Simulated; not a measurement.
# Ionising silicon step by step, Si to Si¹³⁺

How much does each further electron of silicon cost? Each ion is computed in its NIST ground configuration. Each value is a difference of total energies (Δ-SCF).

Method: scalar-relativistic Kohn-Sham, LDA (Slater exchange, VWN5 correlation), spin-polarised, spherical densities, finite nucleus; open shells are filled with parallel spins first. Code: a radial shooting solver on a logarithmic mesh, Libxc functionals.

### Step 1. Starting point

```
element             : silicon (Z = 14)
charges             : 0 to 13
first configuration : [Ne] 3s2 3p2
last configuration  : 1s1
```

The outer shells:

Si
```
[Ne] core
3s [↑↓]
3p [↑ ][↑ ][  ]
```

Si¹³⁺
```
1s [↑ ]
```

### Step 2. Si, [Ne] 3s2 3p2

Settings of this run:

```text
Z 14
configuration [Ne] 3s2 3p2
relativity scalar-relativistic
functional lda,vwn5
spin polarised
nucleus finite rms 3.1224 fm
c 137.035999084
```

### Step 3. Si⁺, [Ne] 3s2 3p1

Changes since step 2:

```diff
@@ -1,3 +1,3 @@
 Z 14
-configuration [Ne] 3s2 3p2
+configuration [Ne] 3s2 3p1
 relativity scalar-relativistic
```

### Step 4. Si²⁺, [Ne] 3s2

Changes since step 3:

```diff
@@ -1,3 +1,3 @@
 Z 14
-configuration [Ne] 3s2 3p1
+configuration [Ne] 3s2
 relativity scalar-relativistic
```

### Step 5. Si³⁺, [Ne] 3s1

Changes since step 4:

```diff
@@ -1,3 +1,3 @@
 Z 14
-configuration [Ne] 3s2
+configuration [Ne] 3s1
 relativity scalar-relativistic
```

### Step 6. Si⁴⁺, [Ne]

Changes since step 5:

```diff
@@ -1,3 +1,3 @@
 Z 14
-configuration [Ne] 3s1
+configuration [Ne]
 relativity scalar-relativistic
```

### Step 7. Si⁵⁺, [He] 2s2 2p5

Changes since step 6:

```diff
@@ -1,3 +1,3 @@
 Z 14
-configuration [Ne]
+configuration [He] 2s2 2p5
 relativity scalar-relativistic
```

### Step 8. Si⁶⁺, [He] 2s2 2p4

Changes since step 7:

```diff
@@ -1,3 +1,3 @@
 Z 14
-configuration [He] 2s2 2p5
+configuration [He] 2s2 2p4
 relativity scalar-relativistic
```

### Step 9. Si⁷⁺, [He] 2s2 2p3

Changes since step 8:

```diff
@@ -1,3 +1,3 @@
 Z 14
-configuration [He] 2s2 2p4
+configuration [He] 2s2 2p3
 relativity scalar-relativistic
```

### Step 10. Si⁸⁺, [He] 2s2 2p2

Changes since step 9:

```diff
@@ -1,3 +1,3 @@
 Z 14
-configuration [He] 2s2 2p3
+configuration [He] 2s2 2p2
 relativity scalar-relativistic
```

### Step 11. Si⁹⁺, [He] 2s2 2p1

Changes since step 10:

```diff
@@ -1,3 +1,3 @@
 Z 14
-configuration [He] 2s2 2p2
+configuration [He] 2s2 2p1
 relativity scalar-relativistic
```

### Step 12. Si¹⁰⁺, [He] 2s2

Changes since step 11:

```diff
@@ -1,3 +1,3 @@
 Z 14
-configuration [He] 2s2 2p1
+configuration [He] 2s2
 relativity scalar-relativistic
```

### Step 13. Si¹¹⁺, [He] 2s1

Changes since step 12:

```diff
@@ -1,3 +1,3 @@
 Z 14
-configuration [He] 2s2
+configuration [He] 2s1 2p0 3s0
 relativity scalar-relativistic
```

### Step 14. Si¹²⁺, [He]

Changes since step 13:

```diff
@@ -1,3 +1,3 @@
 Z 14
-configuration [He] 2s1 2p0 3s0
+configuration [He] 2s0 2p0
 relativity scalar-relativistic
```

### Step 15. Si¹³⁺, 1s1

Changes since step 14:

```diff
@@ -1,3 +1,3 @@
 Z 14
-configuration [He] 2s0 2p0
+configuration 1s1
 relativity scalar-relativistic
```

**Question.** What will these runs give? Wanted: for each run, species; configuration; Δ-SCF; −ε(HOMO); NIST; error.

**Answer**, as computed:

| species | configuration | Δ-SCF (eV) | −ε(HOMO) (eV) | NIST (eV) | error (%) |
| --- | --- | --- | --- | --- | --- |
| Si | [Ne] 3s2 3p2 | 8.266 | 4.622 | 8.152 (exp.) | +1.4 |
| Si⁺ | [Ne] 3s2 3p1 | 16.333 | 12.130 | 16.346 (exp.) | -0.1 |
| Si²⁺ | [Ne] 3s2 | 33.593 | 28.661 | 33.493 (exp.) | +0.3 |
| Si³⁺ | [Ne] 3s1 | 45.642 | 40.512 | 45.142 (exp.) | +1.1 |
| Si⁴⁺ | [Ne] | 167.18 | 148.60 | 166.77 (exp.) | +0.2 |
| Si⁵⁺ | [He] 2s2 2p5 | 205.82 | 186.18 | 205.28 (semi-emp.) | +0.3 |
| Si⁶⁺ | [He] 2s2 2p4 | 246.05 | 225.78 | 246.57 (semi-emp.) | -0.2 |
| Si⁷⁺ | [He] 2s2 2p3 | 304.35 | 281.09 | 303.59 (semi-emp.) | +0.2 |
| Si⁸⁺ | [He] 2s2 2p2 | 352.12 | 327.97 | 351.3 (semi-emp.) | +0.2 |
| Si⁹⁺ | [He] 2s2 2p1 | 401.07 | 376.52 | 401.38 (semi-emp.) | -0.1 |
| Si¹⁰⁺ | [He] 2s2 | 472.51 | 452.99 | 476.27 (semi-emp.) | -0.8 |
| Si¹¹⁺ | [He] 2s1 | 522.52 | 502.95 | 523.42 (theory) | -0.2 |
| Si¹²⁺ | [He] | 2426.3 | 2343.7 | 2437.7 (theory) | -0.5 |
| Si¹³⁺ | 1s1 | 2658.2 | 2573.4 | 2673.2 (theory) | -0.6 |

What this shows: Reference values: NIST Atomic Spectra Database (exp. measured, semi-emp. semi-empirical, theory a theoretical value adopted there). Per unit of the charge left behind, the cost jumps most at Si¹²⁺ ([He]): from 522.52 to 2426.3 eV. There the highest level belongs to another shell. Against the measured or semi-empirical entries the Δ-SCF values err by +0.2 % on average (signed), at worst +1.4 % (Si). Minus the highest eigenvalue gives 56 to 97 % of the Δ-SCF value along the ladder. Open shells are spherical and high-spin; term and fine-structure splittings are not resolved.

**Sources of the measured values.**

From NIST Atomic Spectra Database: ionisation energy of Si 8.15168 eV; ionisation energy of Si⁺ 16.3458 eV; ionisation energy of Si²⁺ 33.493 eV; ionisation energy of Si³⁺ 45.1418 eV; ionisation energy of Si⁴⁺ 166.767 eV.

Time and hardware: 14 timed runs behind this took 0.01 to 0.09 s of wall time each (median 0.06 s), on one thread (processor not recorded).
